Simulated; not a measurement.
# MgB2: response to strain

Aim: deform MgB2 (zz strain of -1 %) and compute stress, forces and field gradients with LAPW, PAW and all-electron datasets made for the crystal.

Method: DFT PBE, scalar-relativistic.

### Step 1. Starting point

It takes space group P6/mmm (No. 191, hexagonal). The conventional cell has a = 3.085 Å, b = 3.085 Å, c = 3.523 Å, α = 90.00°, β = 90.00°, γ = 120.00°. Around Mg (site symmetry 6/mmm) lie 12 B at 2.51 Å. B (site symmetry -6m2) is surrounded by 3 B at 1.78 Å and 6 Mg at 2.51 Å.

As a file:

```cif
data_structure
_symmetry_space_group_name_H-M 'P 1'
_symmetry_Int_Tables_number 1
_cell_length_a 3.0850
_cell_length_b 3.0850
_cell_length_c 3.5230
_cell_angle_alpha 90.000
_cell_angle_beta 90.000
_cell_angle_gamma 120.000
_cell_volume 29.04
loop_
_atom_site_label
_atom_site_type_symbol
_atom_site_fract_x
_atom_site_fract_y
_atom_site_fract_z
_atom_site_occupancy
Mg1 Mg 0.00000 0.00000 0.00000 1
B1 B 0.33333 0.66667 0.50000 1
B2 B 0.66667 0.33333 0.50000 1
```

Atoms are numbered in the order of the input: Mg1, B2, B3.

### Step 2. After the deformation

Space group P6/mmm before, P6/mmm after.

### Step 3. Full-potential LAPW

input.yaml reads:

```yaml
crystal:
  lattice:
    - [3.0850007055, 0.0, 0.0]
    - [-1.5425003528, 2.6716889817, 0.0]
    - [0.0, 0.0, 3.48777]
  atoms:
    - { symbol: Mg, position: [0.0, 0.0, 0.0] }
    - { symbol: B, position: [0.3333333333, 0.6666666667, 0.5] }
    - { symbol: B, position: [0.6666666667, 0.3333333333, 0.5] }
kpoints:
  mp_grid: { grid: [12, 12, 9] }
  band_path:
    path:
      - [0.0, 0.0, 0.0]
      - [0.5, 0.0, 0.0]
      - [0.3333333333, 0.3333333333, 0.0]
      - [0.0, 0.0, 0.0]
      - [0.0, 0.0, 0.5]
      - [0.5, 0.0, 0.5]
      - [0.3333333333, 0.3333333333, 0.5]
      - [0.0, 0.0, 0.5]
      - [0.5, 0.0, 0.5]
    npoints: 5
scf:
  occupations: { method: fermi_dirac, width: 0.05 }
hamiltonian:
  xc: pbe
  pseudopotentials: { kind: all_electron, lapw: { basis_error: 0.0005 } }
output:
  forces: true
  stress: true
  eigenvalues: true
```

The run is started by

```console
> dft run input.yaml --threads 1 --pin off --max-ram 6144MiB --backend cpu --events-out ev --progress --plain --runs-dir out
```

Standard output (excerpt; [...] marks lines left out):

```text
LAPW: plane waves up to 9.251 Å⁻¹, error target 5.0e-4 eV per atom; small_component_spin mean_spin; B in spheres of 0.891 Å, 5 of its electrons in bands, Dirac shells []; Mg in spheres of 1.091 Å, 10 of its electrons in bands, Dirac shells []
[...]
Pseudopotentials: kind: all_electron
Pseudopotential: Mg, LAPW, valence charge 10, Koelling and Harmon's equation, gaussian nucleus
Pseudopotential: B, LAPW, valence charge 5, Koelling and Harmon's equation, gaussian nucleus
Functional definition: PBE
[...]
Crystal: 3 atoms, lattice volume = 28.747 Å³
Basis set: ecut = 326.0377826104138 eV, 389 PW (Γ), exchange–correlation at level 2
Bands: 14, of which v1, the nominal top of the filled ones, is band 10 counted from 1 (9 counted from 0)
Symmetry: 24 space group operations
Space group: P6/mmm (ITA 191), of the structure as read, at distance tolerance 3.1e-5 Å
k-points: 95 of 1296
[...]
SCF iter   1: F=—  HF=-6805.777693 eV  |F-HF|=—  |Δ(HF+E_count)|=         —  Δρ=8.45e-2  dr2=3.89e0  ethr=1.94e-2  ⟨swp⟩=2.0  Hψ=9610  notcnv=0
[...]
the basis was enlarged: its passes take 243.5 KiB over the memory plan, 1 of 1 planned eigensolver slots
[...]
SCF iter   7: F=-6804.162862 eV  HF=-6804.162862 eV  |F-HF|=8.51e-8  |Δ(HF+E_count)|=   1.80e-6  Δρ=1.33e-5  dr2=9.85e-8  ethr=3.14e-8  ⟨swp⟩=3.0  Hψ=3574  notcnv=0
[...]
NSCF: frozen V_eff on 41 k-points
SCF converged after 7 iterations
Free energy (F): -6804.162862 eV
[...]
E sigma→0 (E₀):  -6804.160836 eV
Entropy (-TS):   -0.004052 eV (-1.351 meV/atom)
Fermi energy:    9.238485 eV
[...]
--- Forces (eV/Å), atoms counted from 1 ---
  atom   1  Mg     0.00000000     0.00000000     0.00000000
  atom   2  B      0.00000000    -0.00000000    -0.00000000
  atom   3  B     -0.00000000     0.00000000     0.00000000
[...]
--- Stress (GPa, compression-positive) ---
       -1.016979       0.000000       0.000000
        0.000000      -1.016979       0.000000
        0.000000       0.000000       2.070432
  P = ⅓ Tr σ = 0.0122 GPa (0.122 kbar)
--- Band table (eV; the first three rows and the last of 95) ---
  k-point 0: bands = ["-162.9670", "-162.9537", "-65.8374", "-32.5874", "-32.5874", "-32.5789", "-3.1849", "6.4388", "9.5858", "9.5858", "11.1365", "15.5145", "15.5145", "17.2953"]
[...]
```

It took 12 s on 1 thread of Arm Neoverse V2, shared host; peak memory 0.34 GiB.

This run gives: pressure 0.01 GPa; no gap.

### Step 4. Frozen-core PAW

input.yaml reads:

```yaml
crystal:
  lattice:
    - [3.0850007055, 0.0, 0.0]
    - [-1.5425003528, 2.6716889817, 0.0]
    - [0.0, 0.0, 3.48777]
  atoms:
    - { symbol: Mg, position: [0.0, 0.0, 0.0] }
    - { symbol: B, position: [0.3333333333, 0.6666666667, 0.5] }
    - { symbol: B, position: [0.6666666667, 0.3333333333, 0.5] }
kpoints:
  mp_grid: { grid: [12, 12, 9] }
scf:
  occupations: { method: fermi_dirac, width: 0.05 }
hamiltonian:
  xc: pbe
  pseudopotentials: { kind: paw }
output:
  forces: true
  stress: true
  eigenvalues: true
  efg: { contact_densities: true }
```

The run is started by

```console
> dft run input.yaml --threads 1 --pin off --max-ram 6144MiB --backend cpu --events-out ev --progress --plain --runs-dir out
```

Standard output (excerpt; [...] marks lines left out):

```text
[...]
Pseudopotentials: kind: paw
Pseudopotential: Mg, paw, valence charge 10, recommended cutoff 420 eV (normal)
Pseudopotential: B, paw, valence charge 3, recommended cutoff 420 eV (normal)
[... 1 set-up line as earlier in the session ...]
[...]
Crystal: 3 atoms, lattice volume = 28.747 Å³
Basis set: ecut = 420 eV, 563 PW (Γ), exchange–correlation on 48×48×48 points (8 copies of the dense FFT grid, shifted against one another)
Bands: 12, of which v1, the nominal top of the filled ones, is band 8 counted from 1 (7 counted from 0)
[... 2 set-up lines as earlier in the session ...]
k-points: 95 of 1296
[...]
SCF iter   1: F=—  HF=-2236.025101 eV  |F-HF|=—  |Δ(HF+E_count)|=         —  Δρ=1.26e-3  dr2=3.24e-4  ethr=1.77e-3  ⟨swp⟩=5.3  Hψ=6131  notcnv=0
[...]
  atom   3  B      0.00000000     0.00000000    -0.00000000
[...]
--- Stress (GPa, compression-positive) ---
       -0.961857       0.000000       0.000000
        0.000000      -0.961857       0.000000
        0.000000       0.000000       2.091589
  P = ⅓ Tr σ = 0.0560 GPa (0.560 kbar)
--- PAW observables at the nuclei: V_zz in 10²¹ V/m², potentials from the cell's mean, atoms counted from 1 ---
  atom   1  Mg V_zz =    -0.264780   η = 0.0000   by run symmetry: allowed
            electrostatic potential = -1103.417714 V   contact ρ = 7797.344942 e/Å³
  atom   2  B  V_zz =    +1.690794   η = 0.0000   by run symmetry: allowed
            electrostatic potential = -325.978844 V   contact ρ = 486.560838 e/Å³
  atom   3  B  V_zz =    +1.690794   η = 0.0000   by run symmetry: allowed
            electrostatic potential = -325.978844 V   contact ρ = 486.560838 e/Å³
--- Band table (eV; the first three rows and the last of 95) ---
  k-point 0: bands = ["-65.7761", "-32.5228", "-32.5228", "-32.5128", "-3.1370", "6.4891", "9.6372", "9.6372", "11.1876", "15.5648", "15.5648", "17.3368"]
[...]
```

Run time: 2.3 s. Hardware: 1 thread of Arm Neoverse V2, shared host; peak memory 0.31 GiB.

Read from it: pressure 0.06 GPa; no gap; Vzz Mg1 -0.26 (η = 0.00), B2 1.69 (η = 0.00) (10²¹ V/m²).

### Step 5. All-electron PAW on datasets made for the crystal

Changes to input.yaml since step 4:

```diff
@@ -15,3 +15,3 @@
   xc: pbe
-  pseudopotentials: { kind: paw }
+  pseudopotentials: { kind: all_electron, datasets: crystal }
 output:
```

The run is started by

```console
> dft run input.yaml --threads 1 --pin off --max-ram 6144MiB --backend cpu --events-out ev --progress --plain --runs-dir out
```

Standard output (excerpt; [...] marks lines left out):

```text
[...]
[... 1 set-up line as earlier in the session ...]
Pseudopotential: Mg, paw, valence charge 10, recommended cutoff 320 eV (normal), Koelling and Harmon's equation, gaussian nucleus
Pseudopotential: B, paw, valence charge 3, recommended cutoff 320 eV (normal), Koelling and Harmon's equation, gaussian nucleus
[... 1 set-up line as earlier in the session ...]
[...]
Crystal: 3 atoms, lattice volume = 28.747 Å³
Basis set: ecut = 320 eV, 365 PW (Γ), exchange–correlation on 36×36×48 points (8 copies of the dense FFT grid, shifted against one another)
Bands: 8, of which v1, the nominal top of the filled ones, is band 4 counted from 1 (3 counted from 0)
[... 2 set-up lines as earlier in the session ...]
k-points: 95 of 1296
[...]
  atom   3  B      0.00000000     0.00000000    -0.00000000
[...]
--- Stress (GPa, compression-positive) ---
       -1.021632       0.000000       0.000000
        0.000000      -1.021632       0.000000
        0.000000       0.000000       2.071488
  P = ⅓ Tr σ = 0.0094 GPa (0.094 kbar)
  It holds what live shells' own plane waves past their cutoff add
--- PAW observables at the nuclei: V_zz in 10²¹ V/m², potentials from the cell's mean, atoms counted from 1 ---
  atom   1  Mg V_zz =    -0.254382   η = 0.0000   by run symmetry: allowed
            electrostatic potential = -1103.356302 V   contact ρ = 7801.711370 e/Å³
  atom   2  B  V_zz =    +1.724188   η = 0.0000   by run symmetry: allowed
            electrostatic potential = -326.013543 V   contact ρ = 486.582917 e/Å³
  atom   3  B  V_zz =    +1.724188   η = 0.0000   by run symmetry: allowed
            electrostatic potential = -326.013543 V   contact ρ = 486.582917 e/Å³
--- Band table (eV; the first three rows and the last of 95) ---
  k-point 0: bands = ["-3.1850", "6.4387", "9.5854", "9.5854", "11.1366", "15.5143"]
[...]
```

It took 5.2 s on 1 thread of Arm Neoverse V2, shared host; peak memory 0.41 GiB.

Result: pressure 0.01 GPa; no gap; Vzz Mg1 -0.25 (η = 0.00), B2 1.72 (η = 0.00) (10²¹ V/m²).

### Step 6. Side by side

Stress (GPa, compression positive):

| method | xx | yy | zz | yz | xz | xy |
| --- | --- | --- | --- | --- | --- | --- |
| LAPW | -1.02 | -1.02 | 2.07 | 0.00 | 0.00 | 0.00 |
| PAW | -0.96 | -0.96 | 2.09 | 0.00 | 0.00 | 0.00 |
| crystal datasets | -1.02 | -1.02 | 2.07 | 0.00 | 0.00 | 0.00 |

| method | pressure (GPa) | Vzz Mg1 (10²¹ V/m²) | Vzz B2 (10²¹ V/m²) | SCF cycles, all passes |
| --- | --- | --- | --- | --- |
| LAPW | 0.01 | – | – | 7 |
| PAW | 0.06 | -0.26 | 1.69 | 6 |
| crystal datasets | 0.01 | -0.25 | 1.72 | 7 |

### Step 7. Outcome

| quantity | value |
| --- | --- |
| pressure | LAPW 0.01, PAW 0.06, crystal datasets 0.01 GPa |
| largest shear or deviatoric stress (LAPW) | 2.06 GPa |

The largest part of the stress beyond the pressure is 2.06 GPa in size, in the zz component; the atoms are carried along and not relaxed. No run of the undeformed cell stands beside it, so the pressure holds what the given cell had before the change. PAW: stress within 0.06 GPa of LAPW. Crystal datasets: stress within 0.01 GPa of LAPW.
